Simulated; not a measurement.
# AsH2F (singlet): correlated methods under varied settings at a displaced geometry (v1)

Aim: run AsH2F (singlet) at one geometry under a spread of methods and options, and see what each costs and gives.

The runs use an electronic-structure code, Gaussian basis; the settings change from run to run.

27 further runs of the same task are left out: 10 for a known fault of the program, 8 that didn't finish, 9 set aside as unsound or not needed.

## 1. The geometry

The geometry is a PBE0/def2-TZVP stationary point (not a proven minimum) with its atoms shifted at random (size 0.040 Å). No spin-orbit coupling is included. The filled d shell of As may be among the frozen orbitals whatever the setting's name suggests; the logs give the count.

4 atoms, charge 0, spin multiplicity 1.

Atoms are counted from 1 here; the program's logs count them from 0.

Bond lengths: F1–As2 1.764 Å, As2–H3 1.462 Å, As2–H4 1.568 Å. Angles: F1–As2–H3 97.9°, F1–As2–H4 95.4°, H3–As2–H4 88.7°.

## 2. MP2 on UHF/6-31G

Input file in.yaml:

```yaml
crystal:
  periodic: [false, false, false]
  atoms:
    - {symbol: F, position_ang: [-0.050954, 0.012359, 1.417391]}
    - {symbol: As, position_ang: [0.040324, -0.003783, -0.343993]}
    - {symbol: H, position_ang: [-0.967086, -1.034658, -0.588166]}
    - {symbol: H, position_ang: [-1.069851, 1.082909, -0.558362]}
basis:
  gaussian: {orbitals: 6-31G}
magnetization: {spin_polarized: true, initial_magnetization: 0}
correlation: {method: mp2, electrons: outside_noble_gas}
scf: {lower_state_search: light}
```

Run with:

```console
> dft run in.yaml --threads 1 --pin off --events-out ev --progress --plain --max-ram 2393MiB
```

The log of the run:

```text
Functional definition: HF
  name "HF"
  cite "Fock, Z. Phys. 61, 126 (1930) doi:10.1007/BF01340294"
  parent pbe
  exchange = exact_x
  correlation = 0
395 factors; integrals over basis functions are off by at most 3.7e-4 eV
mean field evaluation 1: about -63521.0592 eV, gradient 1.7e1 eV
mean field evaluation 2: about -63521.1222 eV, gradient 1.7e1 eV
mean field evaluation 4: about -63522.4100 eV, gradient 1.0e0 eV
mean field evaluation 8: about -63522.4252 eV, gradient 1.3e-3 eV
mean field -63522.42524926 eV, -2334.4060708640 hartree, gradient 4.8e-6 eV, S^2 0.000000; 0 other end points of the search recorded, 0 dependent functions left out
15 core orbitals not correlated: weight in the atoms' cores, before any rotation towards them, 0.997 or more for the frozen orbitals, at most 0.002 for the correlated occupied ones
reference -63522.42524926 eV, -2334.4060708640 hartree; 7, 7 occupied and 20, 20 virtual orbitals, 395 factors
second order -5.04645388 eV of doubles, -0.00000000 eV of singles
Total energy: -63527.47170314 eV, -2334.5915246235 hartree
```

Run time: 0.36 s. Hardware: 1 thread of Arm Neoverse V2, shared host.

From the report: ⟨S²⟩ of the determinant 0.000 (pure singlet: 0.00).

## 3. CCSD on RHF/cc-pVDZ

in.yaml, as its differences from that of step 2:

```diff
@@ -8,5 +8,5 @@
 basis:
-  gaussian: {orbitals: 6-31G}
-magnetization: {spin_polarized: true, initial_magnetization: 0}
-correlation: {method: mp2, electrons: outside_noble_gas}
-scf: {lower_state_search: light}
+  gaussian: {orbitals: cc-pVDZ}
+magnetization: {spin_polarized: false}
+correlation: {method: ccsd, electrons: valence}
+output: {forces: true}
```

Same command.

The log of the run, cut to the lines that bear on the results:

```text
Functional definition: HF
  name "HF"
  cite "Fock, Z. Phys. 61, 126 (1930) doi:10.1007/BF01340294"
  parent pbe
[...]
543 factors; integrals over basis functions are off by at most 1.1e-3 eV
[...]
mean field -63532.22337095 eV, -2334.7661451949 hartree, gradient 2.5e-6 eV, S^2 0.000000; 0 other end points of the search recorded, 0 dependent functions left out
10 core orbitals not correlated: weight in the atoms' cores, before any rotation towards them, 1.000 or more for the frozen orbitals, at most 0.000 for the correlated occupied ones
reference -63532.22337095 eV, -2334.7661451949 hartree; 12, 12 occupied and 29, 29 virtual orbitals, 543 factors
second order -8.68516286 eV of doubles, -0.00000000 eV of singles
cycle   1  -8.96395019 eV  change   -2.8e-1 eV  update   7.8e-2
[...]
cycle  10  -9.28989387 eV  change    6.7e-7 eV  update   5.2e-6
[...]
Total energy: -63541.51326482 eV, -2335.1075424976 hartree
Atom 0 at    -0.050954     0.012359     1.417391 Å, force    -0.042685    -0.114516     0.299193 eV/Å
Atom 1 at     0.040324    -0.003783    -0.343993 Å, force     0.395118     1.591007    -0.240913 eV/Å
Atom 2 at    -0.967086    -1.034658    -0.588166 Å, force    -0.905097    -1.135523    -0.097824 eV/Å
Atom 3 at    -1.069851     1.082909    -0.558362 Å, force     0.552663    -0.340968     0.039545 eV/Å
Dipole moment:    -0.047185    -0.038759    -0.439047 e Å
```

Run time: 1.8 s. Hardware: 1 thread of Arm Neoverse V2, shared host.

From the report: correlation -9.2899 eV; T1 0.011; largest double amplitude 0.06.

## 4. CCSD on RHF/def2-mTZVP

in.yaml, as its differences from that of step 3:

```diff
@@ -8,5 +8,5 @@
 basis:
-  gaussian: {orbitals: cc-pVDZ}
+  gaussian: {orbitals: def2-mTZVP}
 magnetization: {spin_polarized: false}
-correlation: {method: ccsd, electrons: valence}
-output: {forces: true}
+correlation: {method: ccsd, electrons: outside_noble_gas, diis_vectors: 12}
+scf: {lower_state_search: light}
```

Same command.

The log of the run, cut to the lines that bear on the results:

```text
Functional definition: HF
  name "HF"
  cite "Fock, Z. Phys. 61, 126 (1930) doi:10.1007/BF01340294"
  parent pbe
[...]
593 factors; integrals over basis functions are off by at most 9.3e-4 eV
[...]
mean field -63534.02948136 eV, -2334.8325185279 hartree, gradient 2.4e-6 eV, S^2 0.000000; 0 other end points of the search recorded, 0 dependent functions left out
15 core orbitals not correlated: weight in the atoms' cores, before any rotation towards them, 0.998 or more for the frozen orbitals, at most 0.002 for the correlated occupied ones
reference -63534.02948136 eV, -2334.8325185279 hartree; 7, 7 occupied and 39, 39 virtual orbitals, 593 factors
second order -8.25504052 eV of doubles, -0.00000000 eV of singles
cycle   1  -8.36815942 eV  change   -1.1e-1 eV  update   8.4e-2
[...]
cycle  10  -8.72180208 eV  change   -4.8e-6 eV  update   6.3e-6
Total energy: -63542.75128343 eV, -2335.1530388424 hartree
```

It took 0.84 s on 1 thread of Arm Neoverse V2, shared host.

From the report: correlation -8.7218 eV; T1 0.014; largest double amplitude 0.05.

## 5. BCCD on RHF/STO-3G

in.yaml, as its differences from that of step 4:

```diff
@@ -8,5 +8,5 @@
 basis:
-  gaussian: {orbitals: def2-mTZVP}
+  gaussian: {orbitals: STO-3G}
 magnetization: {spin_polarized: false}
-correlation: {method: ccsd, electrons: outside_noble_gas, diis_vectors: 12}
-scf: {lower_state_search: light}
+correlation: {method: bccd, electrons: valence}
+accuracy: high
```

Same command.

The log of the run, cut to the lines that bear on the results:

```text
Functional definition: HF
  name "HF"
  cite "Fock, Z. Phys. 61, 126 (1930) doi:10.1007/BF01340294"
  parent pbe
[...]
354 factors; integrals over basis functions are off by at most 4.9e-9 eV
[...]
mean field -62816.26276885 eV, -2308.4550783631 hartree, gradient 1.2e-8 eV, S^2 0.000000; 0 other end points of the search recorded, 0 dependent functions left out
10 core orbitals not correlated: weight in the atoms' cores, before any rotation towards them, 1.000 or more for the frozen orbitals, at most 0.000 for the correlated occupied ones
reference -62816.26276885 eV, -2308.4550783631 hartree; 12, 12 occupied and 3, 3 virtual orbitals, 354 factors
second order -1.42342493 eV of doubles, -0.00000000 eV of singles
cycle   1  -1.81209286 eV  change   -3.9e-1 eV  update   6.4e-2
[...]
cycle  21  -2.05313223 eV  change  -5.4e-10 eV  update   1.6e-9
Total energy: -62818.31590108 eV, -2308.5305295809 hartree
```

Wall time 0.27 s (1 thread of Arm Neoverse V2, shared host).

From the report: correlation -2.0531 eV; largest double amplitude 0.08.

## 6. MP2 on RHF/cc-pVDZ

in.yaml, as its differences from that of step 5:

```diff
@@ -8,5 +8,6 @@
 basis:
-  gaussian: {orbitals: STO-3G}
+  gaussian: {orbitals: cc-pVDZ}
 magnetization: {spin_polarized: false}
-correlation: {method: bccd, electrons: valence}
+correlation: {method: mp2, electrons: all}
 accuracy: high
+output: {forces: true}
```

The command is unchanged.

The log of the run, cut to the lines that bear on the results:

```text
Functional definition: HF
  name "HF"
  cite "Fock, Z. Phys. 61, 126 (1930) doi:10.1007/BF01340294"
  parent pbe
[...]
1062 factors; integrals over basis functions are off by at most 4.5e-9 eV
[...]
mean field -63532.22364566 eV, -2334.7661552902 hartree, gradient 1.2e-8 eV, S^2 0.000000; 0 other end points of the search recorded, 0 dependent functions left out
reference -63532.22364566 eV, -2334.7661552902 hartree; 22, 22 occupied and 29, 29 virtual orbitals, 1062 factors
second order -9.03548717 eV of doubles, -0.00000000 eV of singles
[...]
Total energy: -63541.25913283 eV, -2335.0982033192 hartree
Atom 0 at    -0.050954     0.012359     1.417391 Å, force    -0.008679    -0.115787     0.242738 eV/Å
Atom 1 at     0.040324    -0.003783    -0.343993 Å, force     0.166697     1.621734    -0.174250 eV/Å
Atom 2 at    -0.967086    -1.034658    -0.588166 Å, force    -0.824462    -1.055196    -0.104289 eV/Å
Atom 3 at    -1.069851     1.082909    -0.558362 Å, force     0.666444    -0.450751     0.035801 eV/Å
Dipole moment:    -0.054465    -0.039142    -0.424776 e Å
```

Wall time 2.5 s (1 thread of Arm Neoverse V2, shared host).

## 7. CISD/cc-pVDZ

in.yaml, as its differences from that of step 6:

```diff
@@ -9,5 +9,4 @@
   gaussian: {orbitals: cc-pVDZ}
-magnetization: {spin_polarized: false}
-correlation: {method: mp2, electrons: all}
-accuracy: high
+correlation: {active_space: {ras: {orbitals: [7, 0, 29], electrons: 14, max_holes: 2, max_particles: 2}, fixed_orbitals: true}}
+scf: {lower_state_search: off}
 output: {forces: true}
```

Same command.

The log of the run, cut to the lines that bear on the results:

```text
Functional definition: HF
  name "HF"
  cite "Fock, Z. Phys. 61, 126 (1930) doi:10.1007/BF01340294"
  parent pbe
[...]
543 factors; integrals over basis functions are off by at most 1.1e-3 eV
[...]
mean field -63532.22337095 eV, -2334.7661451949 hartree, gradient 2.5e-6 eV, S^2 0.000000; 0 other end points of the search recorded, 0 dependent functions left out
reference -63532.22337095 eV, -2334.7661451949 hartree; 22, 22 occupied and 29, 29 virtual orbitals, 543 factors
state -63540.36146334 eV, -2335.0652145740 hartree
[...]
Total energy: -63540.36146334 eV, -2335.0652145740 hartree
Atom 0 at    -0.050954     0.012359     1.417391 Å, force    -0.032314    -0.118683     0.142877 eV/Å
Atom 1 at     0.040324    -0.003783    -0.343993 Å, force     0.239103     1.628324    -0.111847 eV/Å
Atom 2 at    -0.967086    -1.034658    -0.588166 Å, force    -0.848823    -1.115129    -0.084636 eV/Å
Atom 3 at    -1.069851     1.082909    -0.558362 Å, force     0.642034    -0.394511     0.053606 eV/Å
Dipole moment:    -0.046123    -0.040201    -0.453536 e Å
Checks for a lower state left out: starts, cluster_reference, orbital_swaps, neighbouring_geometries, increment
```

Wall time 1.9 s (1 thread of Arm Neoverse V2, shared host).

From the report: 58,668 determinants.

## 8. BCCD(T) on RHF/cc-pVDZ

in.yaml, as its differences from that of step 7:

```diff
@@ -9,4 +9,5 @@
   gaussian: {orbitals: cc-pVDZ}
-correlation: {active_space: {ras: {orbitals: [7, 0, 29], electrons: 14, max_holes: 2, max_particles: 2}, fixed_orbitals: true}}
-scf: {lower_state_search: off}
+magnetization: {spin_polarized: false}
+correlation: {method: bccd_t, electrons: outside_noble_gas}
+accuracy: high
 output: {forces: true}
```

Same command.

The log of the run, cut to the lines that bear on the results:

```text
Functional definition: HF
  name "HF"
  cite "Fock, Z. Phys. 61, 126 (1930) doi:10.1007/BF01340294"
  parent pbe
[...]
1062 factors; integrals over basis functions are off by at most 4.5e-9 eV
[...]
mean field -63532.22364566 eV, -2334.7661552902 hartree, gradient 1.2e-8 eV, S^2 0.000000; 0 other end points of the search recorded, 0 dependent functions left out
15 core orbitals not correlated: weight in the atoms' cores, before any rotation towards them, 0.998 or more for the frozen orbitals, at most 0.001 for the correlated occupied ones
reference -63532.22364566 eV, -2334.7661552902 hartree; 7, 7 occupied and 29, 29 virtual orbitals, 1062 factors
second order -8.20715159 eV of doubles, -0.00000000 eV of singles
cycle   1  -8.51632166 eV  change   -3.1e-1 eV  update   7.7e-2
[...]
cycle  23  -8.81437330 eV  change  -7.1e-10 eV  update  8.1e-10
perturbative correction -0.18735420 eV, -0.0068851397 hartree
[...]
Total energy: -63541.22537316 eV, -2335.0969626742 hartree
Atom 0 at    -0.050954     0.012359     1.417391 Å, force    -0.037030    -0.112565     0.431254 eV/Å
Atom 1 at     0.040324    -0.003783    -0.343993 Å, force     0.554102     1.595781    -0.316172 eV/Å
Atom 2 at    -0.967086    -1.034658    -0.588166 Å, force    -0.989334    -1.210708    -0.129331 eV/Å
Atom 3 at    -1.069851     1.082909    -0.558362 Å, force     0.472262    -0.272508     0.014249 eV/Å
Dipole moment:    -0.043167    -0.038794    -0.426297 e Å
```

Wall time 5 s (1 thread of Arm Neoverse V2, shared host).

From the report: correlation -9.0017 eV; largest double amplitude 0.06.

## 9. HF/STO-3G

in.yaml, as its differences from that of step 8:

```diff
@@ -8,6 +8,7 @@
 basis:
-  gaussian: {orbitals: cc-pVDZ}
+  gaussian: {orbitals: STO-3G}
 magnetization: {spin_polarized: false}
-correlation: {method: bccd_t, electrons: outside_noble_gas}
+hamiltonian: {xc: hf}
 accuracy: high
-output: {forces: true}
+scf: {lower_state_search: off}
+output: {forces: true, orbitals: {seedname: orbitals}}
```

The command is unchanged.

The log of the run, cut to the lines that bear on the results:

```text
Functional definition: HF
  name "HF"
  cite "Fock, Z. Phys. 61, 126 (1930) doi:10.1007/BF01340294"
  parent pbe
[...]
354 factors; integrals over basis functions are off by at most 4.9e-9 eV
[...]
mean field -62816.26276885 eV, -2308.4550783631 hartree, gradient 1.2e-8 eV, S^2 0.000000; 0 other end points of the search recorded, 0 dependent functions left out
[...]
reference -62816.26276885 eV, -2308.4550783631 hartree; 22, 22 occupied and 3, 3 virtual orbitals, 354 factors
Total energy: -62816.26276885 eV, -2308.4550783631 hartree
Atom 0 at    -0.050954     0.012359     1.417391 Å, force    -0.106488    -0.142110    -0.762275 eV/Å
Atom 1 at     0.040324    -0.003783    -0.343993 Å, force    -1.876214     1.797912     0.118506 eV/Å
Atom 2 at    -0.967086    -1.034658    -0.588166 Å, force     0.157585    -0.311680     0.270755 eV/Å
Atom 3 at    -1.069851     1.082909    -0.558362 Å, force     1.825118    -1.344122     0.373014 eV/Å
Dipole moment:    -0.125595    -0.025221    -0.166971 e Å
Checks for a lower state left out: stability, starts, cluster_reference, orbital_swaps, neighbouring_geometries, increment
```

Wall time 0.27 s (1 thread of Arm Neoverse V2, shared host).

## 10. BCCD on RHF/cc-pVDZ

in.yaml, as its differences from that of step 9:

```diff
@@ -8,7 +8,6 @@
 basis:
-  gaussian: {orbitals: STO-3G}
+  gaussian: {orbitals: cc-pVDZ}
 magnetization: {spin_polarized: false}
-hamiltonian: {xc: hf}
+correlation: {method: bccd, electrons: outside_noble_gas}
 accuracy: high
-scf: {lower_state_search: off}
-output: {forces: true, orbitals: {seedname: orbitals}}
+output: {forces: true}
```

Same command.

The log of the run, cut to the lines that bear on the results:

```text
Functional definition: HF
  name "HF"
  cite "Fock, Z. Phys. 61, 126 (1930) doi:10.1007/BF01340294"
  parent pbe
[...]
1062 factors; integrals over basis functions are off by at most 4.5e-9 eV
[...]
mean field -63532.22364566 eV, -2334.7661552902 hartree, gradient 1.2e-8 eV, S^2 0.000000; 0 other end points of the search recorded, 0 dependent functions left out
15 core orbitals not correlated: weight in the atoms' cores, before any rotation towards them, 0.998 or more for the frozen orbitals, at most 0.001 for the correlated occupied ones
reference -63532.22364566 eV, -2334.7661552902 hartree; 7, 7 occupied and 29, 29 virtual orbitals, 1062 factors
second order -8.20715159 eV of doubles, -0.00000000 eV of singles
cycle   1  -8.51632166 eV  change   -3.1e-1 eV  update   7.7e-2
[...]
cycle  23  -8.81437330 eV  change  -7.1e-10 eV  update  8.1e-10
[...]
Total energy: -63541.03801897 eV, -2335.0900775345 hartree
Atom 0 at    -0.050954     0.012359     1.417391 Å, force    -0.044811    -0.114724     0.306440 eV/Å
Atom 1 at     0.040324    -0.003783    -0.343993 Å, force     0.481943     1.604712    -0.232367 eV/Å
Atom 2 at    -0.967086    -1.034658    -0.588166 Å, force    -0.953081    -1.188697    -0.107817 eV/Å
Atom 3 at    -1.069851     1.082909    -0.558362 Å, force     0.515950    -0.301291     0.033744 eV/Å
Dipole moment:    -0.043982    -0.038913    -0.443159 e Å
```

It took 4.6 s on 1 thread of Arm Neoverse V2, shared host.

From the report: correlation -8.8144 eV; largest double amplitude 0.06.

## 11. All runs side by side

Where basis and cores are those of an earlier RCCSDT(Q)/cc-pVDZ run (-63541.2575 eV), and the state is the same kind, the miss against it is given.

```
                 level         correlated  functions  energy (eV)  from RCCSDT(Q) (meV)    time
      MP2 on UHF/6-31G  outside noble gas         42  -63527.4717                        0.36 s
   CCSD on RHF/cc-pVDZ            valence         51  -63541.5133                         1.8 s
CCSD on RHF/def2-mTZVP  outside noble gas         61  -63542.7513                        0.84 s
    BCCD on RHF/STO-3G            valence         25  -62818.3159                        0.27 s
    MP2 on RHF/cc-pVDZ                all         51  -63541.2591                         2.5 s
          CISD/cc-pVDZ  outside noble gas         51  -63540.3615                 896.0   1.9 s
BCCD(T) on RHF/cc-pVDZ  outside noble gas         51  -63541.2254                  32.1     5 s
             HF/STO-3G                            25  -62816.2628                        0.27 s
   BCCD on RHF/cc-pVDZ  outside noble gas         51  -63541.0380                 219.5   4.6 s
```

## 12. What came out

| quantity | value |
| --- | --- |
| runs | 9 |
| quickest | BCCD on RHF/STO-3G, 0.27 s |
| slowest | BCCD(T) on RHF/cc-pVDZ, 5 s |

**Reading.** Total energies in different bases, with other cores or another treatment of relativity can't be set against each other. BCCD(T) on RHF/cc-pVDZ took 19 times as long as BCCD on RHF/STO-3G; the jobs differ in more than the method. Among the correlated runs with a miss given, it spans +32 to +896 meV.
